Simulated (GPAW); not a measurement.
The system is MgCdS2.

```
Cd S Mg
1.0
     3.80768    0.00000    0.00000
     0.00000    3.80768    0.00000
     0.00000    0.00000    5.38570
Cd S Mg
1 2 1
Direct
  0.00000 0.00000 0.00000
  0.50000 0.50000 0.00000
  0.00000 0.00000 0.50000
  0.50000 0.50000 0.50000
```

The cell comes from a database or a generator and needn't be the stable form of this composition.

Base run:

* Program: GPAW 26.7.0
* Functional: PBEsol
* Potentials or basis: PAW data sets generated in the run's folder for this functional
* Cutoff: 800 eV
* Basis: pw
* k mesh: 6 × 6 × 4
* Occupations: fermi-dirac, width 0.05 eV
* Spin: no spin polarisation

Its results: pressure -3.3 GPa.

The run is repeated on the same cell with these changes: functional from PBEsol to LDA; potentials or basis from PAW data sets generated in the run's folder for this functional to the program's PAW data sets (release 1.2.1) made for this functional. What comes out?

Pressure -5.6 GPa.

Wall-clock times with 4 atoms in the input: LDA band structure, 3.2 min; PBEsol band structure, 3.3 min. They ran on one thread of Arm Neoverse V2. Each time covers all that its run computed. The hosts were shared with other jobs.
